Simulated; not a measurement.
# HfO2: interstitial Si

Aim: put interstitial Si into a supercell of HfO2 (P2_1/c host), relax it, and see where its spin, its levels and any extra charge sit.

Method: DFT PBE, scalar-relativistic, plane waves, PAW.

## (1) The system as given

The structure is monoclinic, space group P2_1/c (No. 14). Conventional cell: a = 5.118 Å, b = 5.186 Å, c = 5.284 Å, α = 90.00°, β = 99.35°, γ = 90.00°. Hf (site symmetry 1) has 7 O at 2.03 to 2.25 Å in its first shell of neighbours. Around O (site symmetry 1) lie 4 Hf at 2.14 to 2.25 Å. O (site symmetry 1) has 3 Hf at 2.03 to 2.12 Å in its first shell of neighbours.

Coordinates:

```
Hf O
1.0
     4.25934   -5.18570    5.21387
    -4.25934   -5.18570   -5.21387
     5.97666    5.18570   -5.21387
Hf O
16 32
Direct
  0.11790 0.87615 0.03375
  0.11790 0.37615 0.53375
  0.61790 0.37615 0.03375
  0.61790 0.87615 0.53375
  0.59240 0.58415 0.71625
  0.59240 0.08415 0.21625
  0.09240 0.08415 0.71625
  0.09240 0.58415 0.21625
  0.38210 0.12385 0.46625
  0.38210 0.62385 0.96625
  0.88210 0.62385 0.46625
  0.88210 0.12385 0.96625
  0.90760 0.41585 0.78375
  0.90760 0.91585 0.28375
  0.40760 0.91585 0.78375
  0.40760 0.41585 0.28375
  0.34530 0.88090 0.98430
  0.34530 0.38090 0.48430
  0.84530 0.38090 0.98430
  0.84530 0.88090 0.48430
  0.14660 0.86100 0.26570
  0.14660 0.36100 0.76570
  0.64660 0.36100 0.26570
  0.64660 0.86100 0.76570
  0.15470 0.11910 0.51570
  0.15470 0.61910 0.01570
  0.65470 0.61910 0.51570
  0.65470 0.11910 0.01570
  0.35340 0.13900 0.23430
  0.35340 0.63900 0.73430
  0.85340 0.63900 0.23430
  0.85340 0.13900 0.73430
  0.87130 0.66085 0.86375
  0.87130 0.16085 0.36375
  0.37130 0.16085 0.86375
  0.37130 0.66085 0.36375
  0.54710 0.50755 0.88625
  0.54710 0.00755 0.38625
  0.04710 0.00755 0.88625
  0.04710 0.50755 0.38625
  0.62870 0.33915 0.63625
  0.62870 0.83915 0.13625
  0.12870 0.83915 0.63625
  0.12870 0.33915 0.13625
  0.95290 0.49245 0.61375
  0.95290 0.99245 0.11375
  0.45290 0.99245 0.61375
  0.45290 0.49245 0.11375
```

The runs take a perfect supercell of 48 atoms; the defect goes to fractional position (0.917, 0.833, 0.667).

## (2) The perfect supercell

input.yaml reads:

```yaml
crystal:
  lattice:
    - [4.259337, -5.1857, 5.213867]
    - [-4.259337, -5.1857, -5.213867]
    - [5.976663, 5.1857, -5.213867]
  atoms:
    - { symbol: Hf, position: [0.1179, 0.87615, 0.03375] }
    - { symbol: Hf, position: [0.1179, 0.37615, 0.53375] }
    - { symbol: Hf, position: [0.6179, 0.37615, 0.03375] }
    - { symbol: Hf, position: [0.6179, 0.87615, 0.53375] }
    - { symbol: Hf, position: [0.5924, 0.58415, 0.71625] }
    - { symbol: Hf, position: [0.5924, 0.08415, 0.21625] }
    - { symbol: Hf, position: [0.0924, 0.08415, 0.71625] }
    - { symbol: Hf, position: [0.0924, 0.58415, 0.21625] }
    - { symbol: Hf, position: [0.3821, 0.12385, 0.46625] }
    - { symbol: Hf, position: [0.3821, 0.62385, 0.96625] }
    - { symbol: Hf, position: [0.8821, 0.62385, 0.46625] }
    - { symbol: Hf, position: [0.8821, 0.12385, 0.96625] }
    - { symbol: Hf, position: [0.9076, 0.41585, 0.78375] }
    - { symbol: Hf, position: [0.9076, 0.91585, 0.28375] }
    - { symbol: Hf, position: [0.4076, 0.91585, 0.78375] }
    - { symbol: Hf, position: [0.4076, 0.41585, 0.28375] }
    - { symbol: O, position: [0.3453, 0.8809, 0.9843] }
    - { symbol: O, position: [0.3453, 0.3809, 0.4843] }
    - { symbol: O, position: [0.8453, 0.3809, 0.9843] }
    - { symbol: O, position: [0.8453, 0.8809, 0.4843] }
    - { symbol: O, position: [0.1466, 0.861, 0.2657] }
    - { symbol: O, position: [0.1466, 0.361, 0.7657] }
    - { symbol: O, position: [0.6466, 0.361, 0.2657] }
    - { symbol: O, position: [0.6466, 0.861, 0.7657] }
    - { symbol: O, position: [0.1547, 0.1191, 0.5157] }
    - { symbol: O, position: [0.1547, 0.6191, 0.0157] }
    - { symbol: O, position: [0.6547, 0.6191, 0.5157] }
    - { symbol: O, position: [0.6547, 0.1191, 0.0157] }
    - { symbol: O, position: [0.3534, 0.139, 0.2343] }
    - { symbol: O, position: [0.3534, 0.639, 0.7343] }
    - { symbol: O, position: [0.8534, 0.639, 0.2343] }
    - { symbol: O, position: [0.8534, 0.139, 0.7343] }
    - { symbol: O, position: [0.8713, 0.66085, 0.86375] }
    - { symbol: O, position: [0.8713, 0.16085, 0.36375] }
    - { symbol: O, position: [0.3713, 0.16085, 0.86375] }
    - { symbol: O, position: [0.3713, 0.66085, 0.36375] }
    - { symbol: O, position: [0.5471, 0.50755, 0.88625] }
    - { symbol: O, position: [0.5471, 0.00755, 0.38625] }
    - { symbol: O, position: [0.0471, 0.00755, 0.88625] }
    - { symbol: O, position: [0.0471, 0.50755, 0.38625] }
    - { symbol: O, position: [0.6287, 0.33915, 0.63625] }
    - { symbol: O, position: [0.6287, 0.83915, 0.13625] }
    - { symbol: O, position: [0.1287, 0.83915, 0.63625] }
    - { symbol: O, position: [0.1287, 0.33915, 0.13625] }
    - { symbol: O, position: [0.9529, 0.49245, 0.61375] }
    - { symbol: O, position: [0.9529, 0.99245, 0.11375] }
    - { symbol: O, position: [0.4529, 0.99245, 0.61375] }
    - { symbol: O, position: [0.4529, 0.49245, 0.11375] }
basis:
  ecutwfc: 420
  fft_grid_basis: typed
kpoints:
  mp_grid: { grid: [2, 2, 2] }
hamiltonian:
  xc: pbe
  pseudopotentials: { kind: paw }
scf:
  occupations: { method: gaussian, width: 0.05 }
output:
  forces: true
  stress: false
  eigenvalues: true
  bader: false
  write_density: true
  volumetric_format: npy
```

Run with:

```bash
$ dft run input.yaml --threads 4 --pin off --max-ram 10240MiB --backend cpu --events-out ev --progress --plain --runs-dir out
```

Standard output (excerpt; [...] marks lines left out):

```text
Warning: RAYON_NUM_THREADS=4 ignored (pool sized by the plan → 4); use --threads N
[...]
Pseudopotentials: kind: paw
Pseudopotential: Hf, paw, valence charge 26, recommended cutoff 420 eV (normal), Hf.paw
Pseudopotential: O, paw, valence charge 6, recommended cutoff 420 eV (normal), O.paw
Functional definition: PBE
[...]
Crystal: 48 atoms, lattice volume = 553.513 Å³
Basis set: ecut = 420 eV, 10821 PW (Γ), exchange–correlation on 120×120×128 points (8 copies of the dense FFT grid, shifted against one another)
Bands: 365, of which v1, the nominal top of the filled ones, is band 304 counted from 1 (303 counted from 0)
Symmetry: 16 space group operations
Space group: P21/c (ITA 14), of the structure as read, at distance tolerance 8.2e-5 Å
[...]
SCF iter   9: F=-269786.525587 eV  HF=-269786.525587 eV  |F-HF|=6.00e-9  |Δ(HF+E_count)|=   1.91e-8  Δρ=9.22e-7  dr2=6.68e-9  ethr=1.64e-11  ⟨swp⟩=5.0  Hψ=7388  notcnv=0
[...]
SCF converged after 9 iterations
Free energy (F): -269786.525587 eV
[...]
E sigma→0 (E₀):  -269786.525587 eV
Fermi energy:    16.198265 eV
[...]
--- Forces (eV/Å), atoms counted from 1 ---
  atom   1  Hf     0.20656452    -0.00516081     0.09170647
  atom   2  Hf     0.20656452    -0.00516081     0.09170647
  atom   3  Hf     0.20656452    -0.00516081     0.09170647
  atom   4  Hf     0.20656452    -0.00516081     0.09170647
  atom   5  Hf    -0.20656452    -0.00516081    -0.09170647
  atom   6  Hf    -0.20656452    -0.00516081    -0.09170647
  atom   7  Hf    -0.20656452    -0.00516081    -0.09170647
  atom   8  Hf    -0.20656452    -0.00516081    -0.09170647
[...]
--- Band table (eV; the first three rows and the last of 6) ---
[...]
```

Wall time 40 s (4 threads of Arm Neoverse V1, shared host); peak memory 3.9 GiB.

## (3) Relaxing the defect cell

Atoms within 3.2 Å of the site are nudged at random by about 0.03 Å, and the nearest get small starting moments, so that symmetry and spin can break.

input.yaml reads:

```yaml
crystal:
  lattice:
    - [4.259337, -5.1857, 5.213867]
    - [-4.259337, -5.1857, -5.213867]
    - [5.976663, 5.1857, -5.213867]
  atoms:
    - { symbol: Hf, position: [0.1227710291, 0.8839584436, 0.0341676485] }
    - { symbol: Hf, position: [0.1179, 0.37615, 0.53375] }
    - { symbol: Hf, position: [0.6179, 0.37615, 0.03375] }
    - { symbol: Hf, position: [0.6168393961, 0.8744315657, 0.532004308] }
    - { symbol: Hf, position: [0.5924, 0.58415, 0.71625] }
    - { symbol: Hf, position: [0.5924, 0.08415, 0.21625] }
    - { symbol: Hf, position: [0.0931897419, 0.0867971502, 0.7155862431] }
    - { symbol: Hf, position: [0.0924, 0.58415, 0.21625] }
    - { symbol: Hf, position: [0.3821, 0.12385, 0.46625] }
    - { symbol: Hf, position: [0.3821, 0.62385, 0.96625] }
    - { symbol: Hf, position: [0.883272544, 0.6233056425, 0.4624774561] }
    - { symbol: Hf, position: [0.8821, 0.12385, 0.96625] }
    - { symbol: Hf, position: [0.9076, 0.41585, 0.78375] }
    - { symbol: Hf, position: [0.9076, 0.91585, 0.28375] }
    - { symbol: Hf, position: [0.4076, 0.91585, 0.78375] }
    - { symbol: Hf, position: [0.4076, 0.41585, 0.28375] }
    - { symbol: O, position: [0.3453, 0.8809, 0.9843] }
    - { symbol: O, position: [0.3453, 0.3809, 0.4843] }
    - { symbol: O, position: [0.8453, 0.3809, 0.9843] }
    - { symbol: O, position: [0.844018629, 0.883607381, 0.4836474534], spin: 0.5 }
    - { symbol: O, position: [0.1466, 0.861, 0.2657] }
    - { symbol: O, position: [0.1466, 0.361, 0.7657] }
    - { symbol: O, position: [0.6466, 0.361, 0.2657] }
    - { symbol: O, position: [0.6463724998, 0.8588115927, 0.766144763] }
    - { symbol: O, position: [0.1547, 0.1191, 0.5157] }
    - { symbol: O, position: [0.1547, 0.6191, 0.0157] }
    - { symbol: O, position: [0.6629812483, 0.6149622356, 0.5260687433] }
    - { symbol: O, position: [0.6547, 0.1191, 0.0157] }
    - { symbol: O, position: [0.3534, 0.139, 0.2343] }
    - { symbol: O, position: [0.3534, 0.639, 0.7343] }
    - { symbol: O, position: [0.8534, 0.639, 0.2343] }
    - { symbol: O, position: [0.8583360794, 0.1436091917, 0.7361760744] }
    - { symbol: O, position: [0.8718193928, 0.6609990631, 0.8652455722] }
    - { symbol: O, position: [0.8713, 0.16085, 0.36375] }
    - { symbol: O, position: [0.3713, 0.16085, 0.86375] }
    - { symbol: O, position: [0.3713, 0.66085, 0.36375] }
    - { symbol: O, position: [0.5471, 0.50755, 0.88625] }
    - { symbol: O, position: [0.5471, 0.00755, 0.38625] }
    - { symbol: O, position: [0.0454162356, 0.0063504659, 0.8835535608], spin: 0.5 }
    - { symbol: O, position: [0.0471, 0.50755, 0.38625] }
    - { symbol: O, position: [0.6287, 0.33915, 0.63625] }
    - { symbol: O, position: [0.6287, 0.83915, 0.13625] }
    - { symbol: O, position: [0.1282432724, 0.8388512184, 0.6401910996], spin: 0.5 }
    - { symbol: O, position: [0.1287, 0.33915, 0.13625] }
    - { symbol: O, position: [0.9549414202, 0.4951320523, 0.6157593468] }
    - { symbol: O, position: [0.9529, 0.99245, 0.11375] }
    - { symbol: O, position: [0.4529, 0.99245, 0.61375] }
    - { symbol: O, position: [0.4529, 0.49245, 0.11375] }
    - { symbol: Si, position: [0.9141585175, 0.8284910988, 0.6634714556], spin: 0.5 }
magnetization:
  spin_polarized: true
basis:
  ecutwfc: 420
  fft_grid_basis: typed
kpoints:
  mp_grid: { grid: [2, 2, 2] }
hamiltonian:
  xc: pbe
  pseudopotentials: { kind: paw }
scf:
  occupations: { method: gaussian, width: 0.05 }
output:
  forces: true
  stress: false
  eigenvalues: false
  bader: false
  write_density: false
  volumetric_format: npy
  populations: true
relax:
  adjacent_minimum: "off"
  max_steps: 30
  f_tol: 0.05
```

Run with:

```bash
$ dft run input.yaml --threads 4 --pin off --max-ram 10240MiB --backend cpu --events-out ev --progress --plain --runs-dir out
```

Standard output:

```text
settings of this run that can trade accuracy for cost: output.eigenvalues: false. Do not mix this run's numbers with those of runs without the same settings; the input reference describes each key
Warning: RAYON_NUM_THREADS=4 ignored (pool sized by the plan → 4); use --threads N
Engine: dft, aarch64-unknown-linux-gnu
[... 3 set-up lines as earlier in the session ...]
Pseudopotential: Si, paw, valence charge 4, recommended cutoff 420 eV (normal), Si.paw
[... 1 set-up line as earlier in the session ...]
  parameter kappa = 0.804
  parameter beta = 0.06672455060314922
  exchange = pbe_x(kappa = kappa, mu = beta*pi^2/3)
  correlation = pbe_c(beta = beta)
Crystal: 49 atoms, lattice volume = 553.513 Å³
Basis set: ecut = 420 eV, 10821 PW (Γ), exchange–correlation on 120×120×128 points (8 copies of the dense FFT grid, shifted against one another)
Bands: 369, of which v1, the nominal top of the filled ones, is band 306 counted from 1 (305 counted from 0)
Symmetry: 1 space group operations
Space group: P1 (ITA 1), of the structure as read, at distance tolerance 8.2e-5 Å
Magnetic group: BNS 1.1 (UNI 1), of the structure as read, at distance tolerance 8.2e-5 Å
k-points: 8
Non-local potential: Hf, projectors of the file, l = 0: 3, l = 1: 2, l = 2: 2, l = 3: 3
Non-local potential: O, projectors of the file, l = 0: 2, l = 1: 2, l = 2: 1
Non-local potential: Si, projectors of the file, l = 0: 2, l = 1: 2, l = 2: 2
PAW form: soft (Blöchl's): semilocal exchange-correlation on the pseudo side does not see the compensation charge
PAW one-centre angular grid: Hf, 590 points (default); XC on 64 Gauss nodes
PAW one-centre angular grid: O, 110 points (default); XC on 64 Gauss nodes
PAW one-centre angular grid: Si, 110 points (default); XC on 64 Gauss nodes
Initial density: superposition of atomic densities (chi_scale 0.1, normalization cell, long waves kept (reshape's long-wave potential 0.07 eV rms))
Starting moments: Σ|m| = 2 μB on 4 of 49 sites
Initial wavefunctions: pseudopotential atomic-orbital guess
Functional: x = pbe(κ = 0.804, μ = 0.2195149727645171), c = pbe(β = 0.06672455060314922)
SCF iter   1: F=—  HF=-270413.949655 eV  |F-HF|=—  |Δ(HF+E_count)|=         —  Δρ=5.00e-2 (↑5.00e-2 ↓4.63e-2)  dr2=5.29e1  dr2_m=4.56e-1  M=0.000 μB ∫|m|=0.539 μB  β_m=0.30  ethr=3.10e-3  ⟨swp⟩=5.0  Hψ=18822  notcnv=0  defer=552
Mixer restart at iter 1: flushing history
preconditioner: auto → Resta (q_TF=auto, 2.774 Å⁻¹)  ε∞=5.1  [insulator: Δε(μ)=0.250 eV  Ē_g=18.883 eV  σ=0.050 eV  W_gap=1.00  n_scr=206 (ndim 8)  ℏωp=38.0 eV  f_vac=0.007  D(μ)=0.01/eV (n_scr^D=0)  ε∞_Penn≈5.1]
spin=Collinear: Resta preconditioning applied to the charge; magnetization (m = ρ↑ − ρ↓) channel mixes plain (no charge-response kernel on spin).
SCF iter   2: F=—  HF=-270406.270271 eV  |F-HF|=—  |Δ(HF+E_count)|=    7.68e0  Δρ=3.00e-2 (↑3.00e-2 ↓2.93e-2)  dr2=1.99e1  dr2_m=2.73e-1  M=0.000 μB ∫|m|=0.367 μB  β_m=0.48  ethr=3.10e-3  ⟨swp⟩=2.0  Hψ=8730  notcnv=0  defer=897
SCF iter   3: F=—  HF=-270407.658303 eV  |F-HF|=—  |Δ(HF+E_count)|=    1.39e0  Δρ=1.40e-2 (↑1.26e-2 ↓1.40e-2)  dr2=4.63e0  dr2_m=5.10e-2  M=0.000 μB ∫|m|=0.159 μB  β_m=0.55  ethr=3.10e-3  ⟨swp⟩=2.0  Hψ=9979  notcnv=0  defer=909
SCF iter   4: F=—  HF=-270408.668326 eV  |F-HF|=—  |Δ(HF+E_count)|=    1.01e0  Δρ=5.13e-3 (↑5.13e-3 ↓5.07e-3)  dr2=6.79e-1  dr2_m=2.50e-3  M=0.000 μB ∫|m|=0.054 μB  β_m=0.60  ethr=7.57e-4  ⟨swp⟩=3.0  Hψ=11869  notcnv=0  defer=908
SCF iter   5: F=—  HF=-270408.716283 eV  |F-HF|=—  |Δ(HF+E_count)|=   4.80e-2  Δρ=2.86e-3 (↑2.86e-3 ↓2.79e-3)  dr2=1.88e-1  dr2_m=1.97e-4  M=0.000 μB ∫|m|=0.028 μB  β_m=0.69  ethr=1.11e-4  ⟨swp⟩=2.0  Hψ=11269  notcnv=0  defer=910
SCF iter   6: F=—  HF=-270408.756460 eV  |F-HF|=—  |Δ(HF+E_count)|=         —  Δρ=1.09e-3 (↑1.08e-3 ↓1.09e-3)  dr2=3.36e-2  dr2_m=9.95e-6  M=0.000 μB ∫|m|=0.012 μB  β_m=0.69  ethr=3.08e-5  ⟨swp⟩=2.0  Hψ=11084  notcnv=0  defer=910
[... 118 lines left out ...]
    - { symbol: O, position: [0.8366288117736599, 0.881339813811264, 0.47090850432203096] }
    - { symbol: O, position: [0.15528686261965913, 0.8648331076717584, 0.28327115650508977] }
    - { symbol: O, position: [0.1438874450670814, 0.36586775327461996, 0.766063748773129] }
    - { symbol: O, position: [0.6406528784941261, 0.3609334736849886, 0.2546102007430036] }
    - { symbol: O, position: [0.6469653521520924, 0.8588811927561724, 0.7651741998029357] }
    - { symbol: O, position: [0.1585631750366853, 0.1268969023462317, 0.5210770455214327] }
    - { symbol: O, position: [0.15856117741192385, 0.6215971811449833, 0.02657560762965208] }
    - { symbol: O, position: [0.6315083323376656, 0.6075562695491598, 0.4977782937197648] }
    - { symbol: O, position: [0.6587728960563869, 0.12462879658230214, 0.015193711197854065] }
    - { symbol: O, position: [0.36267694092309566, 0.14868205150520816, 0.24498664806341144] }
    - { symbol: O, position: [0.3428645662064588, 0.6429311515343519, 0.7298112710175801] }
    - { symbol: O, position: [0.845698111720655, 0.6375061125120901, 0.21880006259717982] }
    - { symbol: O, position: [0.8579224131525574, 0.13636988292080984, 0.73454241767539] }
    - { symbol: O, position: [0.8571959031615892, 0.6688655632824845, 0.8585504398948935] }
    - { symbol: O, position: [0.8733754264740876, 0.15919794473444593, 0.3602714529481089] }
    - { symbol: O, position: [0.36100621747916384, 0.16073703102515105, 0.8650122726188456] }
    - { symbol: O, position: [0.36042227672277233, 0.6635902262425828, 0.3657246776403836] }
    - { symbol: O, position: [0.5338291694534923, 0.5006107350166235, 0.8757142055333383] }
    - { symbol: O, position: [0.5454133892154057, 0.003017518016636342, 0.3838689677218884] }
    - { symbol: O, position: [0.05403217227826275, 0.0017607206916027685, 0.8902537541277595] }
    - { symbol: O, position: [0.03682972551787787, 0.4985650838542938, 0.3800241035816639] }
    - { symbol: O, position: [0.6333474984203586, 0.3450678322126991, 0.6405972917223636] }
    - { symbol: O, position: [0.6385154038465748, 0.8399035494104856, 0.13119370319519277] }
    - { symbol: O, position: [0.14330339036406603, 0.8469775114756982, 0.6102218390367404] }
    - { symbol: O, position: [0.12507669530399496, 0.33775021052389725, 0.12965091537658502] }
    - { symbol: O, position: [0.9217972916937638, 0.47041417819428166, 0.5919223806083111] }
    - { symbol: O, position: [0.9637185254050303, 1.0001407720233206, 0.11681826219244254] }
    - { symbol: O, position: [0.4731051668704701, 1.0127677220336242, 0.6273178703188291] }
    - { symbol: O, position: [0.4520337808446461, 0.5029185608183395, 0.11229353614108227] }
    - { symbol: Si, position: [0.9821635116949529, 0.756861565694321, 0.7602196416160822] }
--- Löwdin populations: 49 sites ---
  site symbol       q [e]    m [muB]
     0     Hf     24.8611     0.0000
     1     Hf     24.5886    -0.0000
     2     Hf     24.5773    -0.0000
     3     Hf     24.5919     0.0000
     4     Hf     24.6075    -0.0000
     5     Hf     24.5883    -0.0000
     6     Hf     24.6000     0.0000
     7     Hf     24.6118    -0.0000
     8     Hf     24.5854    -0.0000
     9     Hf     24.5916    -0.0000
    10     Hf     24.8153    -0.0000
    11     Hf     24.5713     0.0000
    12     Hf     24.5935    -0.0000
    13     Hf     24.6065     0.0000
    14     Hf     24.5927     0.0000
    15     Hf     24.5911     0.0000
    16      O      6.6422    -0.0000
    17      O      6.6754     0.0000
    18      O      6.6778     0.0000
    19      O      6.6704     0.0000
    20      O      6.6624     0.0000
    21      O      6.6744     0.0000
    22      O      6.6662    -0.0000
    23      O      6.6837    -0.0000
    24      O      6.6668     0.0000
    25      O      6.6670    -0.0000
    26      O      6.6546     0.0000
    27      O      6.6810     0.0000
    28      O      6.6567     0.0000
    29      O      6.6776    -0.0000
    30      O      6.6707    -0.0000
    31      O      6.6735     0.0000
    32      O      6.6573    -0.0000
    33      O      6.6243    -0.0000
    34      O      6.6418     0.0000
    35      O      6.6417     0.0000
    36      O      6.6370     0.0000
    37      O      6.6492    -0.0000
    38      O      6.6508     0.0000
    39      O      6.6353     0.0000
    40      O      6.6366     0.0000
    41      O      6.6421     0.0000
    42      O      6.6409     0.0000
    43      O      6.6408     0.0000
    44      O      6.6359    -0.0000
    45      O      6.6460    -0.0000
    46      O      6.6341     0.0000
    47      O      6.6412     0.0000
    48     Si      3.4767     0.0000
  spilling = 0.002605 (of n_electrons = 612.000000)
settings of this run that can trade accuracy for cost: output.eigenvalues: false. Do not mix this run's numbers with those of runs without the same settings; the input reference describes each key
```

Run time: 36 min. Hardware: 4 threads of Arm Neoverse V1, shared host; peak memory 5.4 GiB.

| step | energy from step 1 (eV) | largest force component (eV/Å) |
| --- | --- | --- |
| 1 | 0.000 | 13.181 |
| 2 | -4.132 | 3.131 |
| 3 | -5.525 | 2.812 |
| 4 | -6.217 | 1.613 |
| 5 | -6.678 | 1.000 |
| 6 | -7.050 | 0.991 |
| 7 | -7.404 | 0.661 |
| 8 | -7.654 | 0.950 |
| 9 | -7.947 | 0.426 |
| 10 | -7.996 | 0.270 |
| 11 | -8.021 | 0.164 |
| 12 | -7.857 | 2.083 |
| 13 | -8.066 | 0.246 |
| 14 | -8.079 | 0.255 |
| 15 | -8.079 | 0.236 |
| 16 | -8.079 | 0.255 |
| 17 | -8.079 | 0.236 |
| 18 | -8.084 | 0.034 |
| 19 | -8.084 | 0.034 |

[end of part 1 of 4]
